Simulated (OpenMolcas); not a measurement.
# Ir³⁺ among point charges: CASSCF and CASPT2 levels and susceptibility

Aim: the splitting of the states of Ir³⁺ in the field of 6 point charges, its lowest levels with spin-orbit coupling and its magnetic susceptibility.

Method: state-averaged CASSCF and CASPT2, spin-orbit coupling by RASSI with atomic mean-field integrals. Code: OpenMolcas 26.06.

## (1) The system

| Item | Value |
| --- | --- |
| Species | Ir³⁺ (iridium, Z = 77, 74 electrons) |
| Basis | ANO-RCC-VTZP [8s7p5d3f1g], 84 functions |
| Scalar Hamiltonian | DKH2, point nucleus |
| Inactive shells | 1s 2s 2p 3s 3p 3d 4s 4p 4d 4f 5s 5p |
| Active space | 6 electrons in 5 orbitals (5d) |
| Some configurations of this space | 5d6 |
| Orbitals | optimised for each spin and parity, averaged over all roots |

The outer shells:

5d6
```
5d [↑↓][↑ ][↑ ][↑ ][↑ ]
```

The ion sits among 6 point charges of -0.5 e arranged as a trigonal antiprism (D3d), 1.98 Å from the ion, with a polar angle of 55.8° against the regular 54.74°.

The work runs as a chain of OpenMolcas steps in one folder; each step below is one input file. Labels, J, g values, rates, χT and fits are worked out afterwards by a script from the matrices that RASSI stores. The input lists half of the charges; inversion (Group=XYZ) makes the rest.

## (2) One- and two-electron integrals

a.inp

```
&GATEWAY
Coord
1

Ir 0.0 0.0 0.0
Basis=ANO-RCC-VTZP
Group=XYZ
NoMove
AngMom=0.0 0.0 0.0
AMFI
XField
3 Angstrom 0
0.000000 1.638208 1.112058 -0.500000
1.418730 -0.819104 1.112058 -0.500000
1.418730 0.819104 -1.112058 -0.500000
&SEWARD
```

Command:

```sh
$ OMP_NUM_THREADS=1 MOLCAS_MEM=1689 MOLCAS_PROJECT=a pymolcas a.inp > a.log
```

The log of the run:

```text
Basis set label: IR.ANO-RCC...8S7P5D3F1G.

      Electronic valence basis set:
      ------------------
      Associated Effective Charge  77.000000 au
      Associated Actual Charge     77.000000 au
      Nuclear Model: Point charge

      Shell  nPrim  nBasis  Cartesian Spherical Contaminant
         s      24       8        X
         p      21       7        X
         d      15       5                 X
         f      11       3                 X
         g       4       1                 X
                  Relativistic Douglas-Kroll-Hess integrals:
                    - DKH order of Hamiltonian: 2
                    - DKH order of Properties : 0
                  Atomic mean-field integrals
```

## (3) Reference wave functions, quintets of even parity, 5 roots

a.inp

```
&RASSCF
FileOrb=start.orb
Symmetry=1
Spin=5
nActEl=6 0 0
Inactive=15 19
Ras2=5 0
CIRoot=5 5 1
SDav=5
CIMx=300
Iter=120 100
PrWF=0.3
OrbListing=Nothing
MaxOrb=0
>>> COPY $Project.JobIph JOB001
```

start.orb holds the contracted functions of the basis, ordered by shell, or the orbitals of the step before.

The log of the run, shortened:

```text
[...]
      Number of active orbitals                  5
[...]
      Spin quantum number                      2.0
[...]
      Active orbitals                            5   0
[...]
      Number of CSFs                             5
      Number of root(s) required                 5
[...]
      Convergence after  9 iterations
[...]
      Natural orbitals and occupation numbers for root  1
      sym 1:   1.000000   1.000000   2.000000   1.000000   1.000000
      Natural orbitals and occupation numbers for root  2
      sym 1:   1.000000   2.000000   1.000000   1.000000   1.000000
      Natural orbitals and occupation numbers for root  3
      sym 1:   2.000000   1.000000   1.000000   1.000000   1.000000
::    RASSCF root number  1 Total energy: -17811.19344347
::    RASSCF root number  2 Total energy: -17811.19242496
::    RASSCF root number  3 Total energy: -17811.19242496
::    RASSCF root number  4 Total energy: -17811.17814730
::    RASSCF root number  5 Total energy: -17811.17814729
```

## (4) CASSCF: triplets of even parity, 45 roots

a.inp

```
&RASSCF
FileOrb=start.orb
Symmetry=1
Spin=3
nActEl=6 0 0
Inactive=15 19
Ras2=5 0
CIRoot=45 45 1
SDav=45
CIMx=300
Iter=120 100
PrWF=0.3
OrbListing=Nothing
MaxOrb=0
>>> COPY $Project.JobIph JOB002
```

Command:

```sh
$ OMP_NUM_THREADS=1 MOLCAS_MEM=1689 MOLCAS_PROJECT=a pymolcas a.inp > a.log
```

The log of the run, shortened:

```text
[...]
      Number of active orbitals                  5
[...]
      Spin quantum number                      1.0
[...]
      Active orbitals                            5   0
[...]
      Number of CSFs                            45
      Number of root(s) required                45
[...]
      Convergence after  7 iterations
[...]
      Natural orbitals and occupation numbers for root  1
      sym 1:   1.831402   0.409973   1.284598   1.641750   0.832278
      Natural orbitals and occupation numbers for root  2
      sym 1:   1.829702   0.412357   1.648269   1.278775   0.830897
      Natural orbitals and occupation numbers for root  3
      sym 1:   1.466260   0.616588   1.834400   1.466215   0.616537
::    RASSCF root number  1 Total energy: -17811.11837039
::    RASSCF root number  2 Total energy: -17811.11837039
::    RASSCF root number  3 Total energy: -17811.11833746
[...]
::    RASSCF root number 27 Total energy: -17811.07751382
::    RASSCF root number 28 Total energy: -17811.07463860
::    RASSCF root number 29 Total energy: -17811.07463860
::    RASSCF root number 30 Total energy: -17811.07419086
```

## (5) CASSCF: singlets of even parity, 50 roots

a.inp

```
&RASSCF
FileOrb=start.orb
Symmetry=1
Spin=1
nActEl=6 0 0
Inactive=15 19
Ras2=5 0
CIRoot=50 50 1
SDav=50
CIMx=300
Iter=120 100
PrWF=0.3
OrbListing=Nothing
MaxOrb=0
>>> COPY $Project.JobIph JOB003
```

The log of the run, shortened:

```text
[...]
      Number of active orbitals                  5
[...]
      Spin quantum number                      0.0
[...]
      Active orbitals                            5   0
[...]
      Number of CSFs                            50
      Number of root(s) required                50
[...]
      Convergence after  7 iterations
[...]
      Natural orbitals and occupation numbers for root  1
      sym 1:   0.147961   1.903927   1.900076   0.147961   1.900076
      Natural orbitals and occupation numbers for root  2
      sym 1:   0.573314   1.934681   1.459345   0.573315   1.459346
      Natural orbitals and occupation numbers for root  3
      sym 1:   0.350578   1.929433   1.699747   0.783740   1.236502
::    RASSCF root number  1 Total energy: -17811.08963406
::    RASSCF root number  2 Total energy: -17811.08062724
::    RASSCF root number  3 Total energy: -17811.08013854
[...]
::    RASSCF root number 27 Total energy: -17811.02030588
::    RASSCF root number 28 Total energy: -17811.02030588
::    RASSCF root number 29 Total energy: -17811.00855402
::    RASSCF root number 30 Total energy: -17811.00554165
```

## (6) State interaction with spin-orbit coupling

a.inp

```
&RASSI
NrOfJobIphs=3 5 45 50
1 2 3 4 5
1 2 3 4 5 6 7 8 9 10 11 12 13 14 15 16 17 18 19 20 21 22 23 24 25 26 27
28 29 30 31 32 33 34 35 36 37 38 39 40 41 42 43 44 45
1 2 3 4 5 6 7 8 9 10 11 12 13 14 15 16 17 18 19 20 21 22 23 24 25 26 27
28 29 30 31 32 33 34 35 36 37 38 39 40 41 42 43 44 45 46 47 48 49 50
IphNames
JOB001
JOB002
JOB003
EJob
SpinOrbit
DIPRint=1.0
SOCoupling=1000.0
Subsets=2
Property=9
'ANGMOM' 1 'ANGMOM' 2 'ANGMOM' 3 'MLTPL  1' 1 'MLTPL  1' 2 'MLTPL  1' 3
'AMFI' 1 'AMFI' 2 'AMFI' 3
SOProperty=3
'ANGMOM' 1 'ANGMOM' 2 'ANGMOM' 3
```

Command:

```sh
$ OMP_NUM_THREADS=1 MOLCAS_MEM=1689 MOLCAS_PROJECT=a pymolcas a.inp > a.log
```

The log of the run, shortened:

```text
SPIN-FREE ENERGIES:
  (Shifted by EMIN (a.u.) =     -17811.1934434731)
 SF State       Relative EMIN(au)   Rel lowest level(eV)    D:o, cm**(-1)      L_eff
     1             0.0000000000        0.0000000000              0.0000         2.0
     2             0.0010185126        0.0277151403            223.5377         2.0
     3             0.0010185180        0.0277152857            223.5389         2.0
     4             0.0152961773        0.4162301892           3357.1229         2.0
     5             0.0152961855        0.4162304127           3357.1247         2.0
     6             0.0750730841        2.0428426890          16476.6375         4.4
     7             0.0750730863        2.0428427469          16476.6379         4.4
     8             0.0751060113        2.0437386832          16483.8641         4.4
     9             0.0806467501        2.1945098659          17699.9157         4.8
    10             0.0806467520        2.1945099178          17699.9162         4.8
[...]
Eigenvalues of complex Hamiltonian:
   -----------------------------------
  (Shifted by EMIN (a.u.) =     -17811.1934434731)
 SO State       Relative EMIN(au)   Rel lowest level(eV)    D:o, cm**(-1)     J-value
     1            -0.0311677847        0.0000000000              0.0000         3.8
     2            -0.0308150798        0.0095975877             77.4098         3.5
     3            -0.0308150778        0.0095976433             77.4102         3.5
     4            -0.0294915208        0.0456134637            367.8974         3.2
     5            -0.0294915207        0.0456134669            367.8974         3.2
     6            -0.0285808856        0.0703931095            567.7587         2.5
     7            -0.0285808852        0.0703931206            567.7588         2.5
     8            -0.0284415884        0.0741835804            598.3309         2.8
     9            -0.0279604164        0.0872769361            703.9360         3.0
    10            -0.0063149188        0.6762809343           5454.5736         2.0
    11            -0.0063149183        0.6762809472           5454.5737         2.0
[...]
```

These steps: 27 s of run time, 1 thread, shared host.

States without spin-orbit coupling:

| state | degeneracy | E (cm-1) | free-ion L (%) |
| --- | --- | --- | --- |
| 5A1 | 1 | 0 | D (100) |
| 5E | 2 | 224 | D (100) |
| 5E | 2 | 3357 | D (100) |
| 3E | 2 | 16477 | H (72) |
| 3A2 | 1 | 16484 | H (71) |
| 3E | 2 | 17700 | H (85) |
| 3A1 | 1 | 17818 | H (85) |
| 3E | 2 | 18838 | H (67) |
| 3A2 | 1 | 19013 | H (68) |
| 3E | 2 | 20042 | H (89) |
| 3A1 | 1 | 20987 | G (68) |
| 3E | 2 | 21087 | P (59) |
| 3E | 2 | 21223 | G (61) |
| 3A2 | 1 | 21340 | P (65) |
| 3A2 | 1 | 22695 | F (40) |
| 1A1 | 1 | 22784 | I (53) |
| 3E | 2 | 22945 | F (43) |
| 3A2 | 1 | 23052 | F (99) |
| 3E | 2 | 23153 | F (62) |
| 3A1 | 1 | 23218 | F (66) |
| 3E | 2 | 24041 | G (88) |
| 1A2 | 1 | 24760 | I (73) |
| 1E | 2 | 24868 | I (70) |
| 3A1 | 1 | 25444 | G (100) |

With spin-orbit coupling:

```csv
E (cm-1),Degeneracy,Label,2S+1,g
0.0,1,A1,5,
77.4,2,E,5,0.00 0.00 4.20
367.9,2,E,5,0.00 0.00 3.12
567.8,2,E,5,0.00 0.00 7.51
598.3,1,A2,5,
703.9,1,A1,5,
5455,2,E,5,0.00 0.00 4.85
5549,1,A1,5,
5573,1,A2,5,
5601,2,E,5,0.00 0.00 1.58
7711,2,E,5,0.00 0.00 1.61
7979,2,E,5,0.00 0.00 0.59
8056,1,A1,5,
8351,1,A2,5,
10048,2,E,5,0.00 0.00 2.68
10218,1,A2,5,
10528,1,A1,5,
15598,1,A1,3,
16714,2,E,3,0.00 0.00 1.09
16792,1,A2,3,
17068,2,E,3,0.00 0.00 0.47
19131,1,A1,3,
19277,2,E,3,0.00 0.00 3.16
19955,2,E,3,0.00 0.00 0.96
```

The table of states holds 24 of 67 computed; the rest, higher up, is left out. Principal g values are given for doublets only; a zero marks a field direction without first-order Zeeman splitting.

Powder χT (cm³ K/mol): 0.17 at 2 K, 0.43 at 5 K, 0.86 at 10 K, 1.71 at 20 K, 3.37 at 50 K, 4.15 at 100 K, 4.46 at 150 K, 4.67 at 200 K, 4.81 at 250 K, 4.91 at 300 K.

(Continued in part 2 of 2.)

Time and hardware: of two timed runs behind this, the shorter took 18 s of wall time and the longer 27 s, on one thread (processor not recorded).
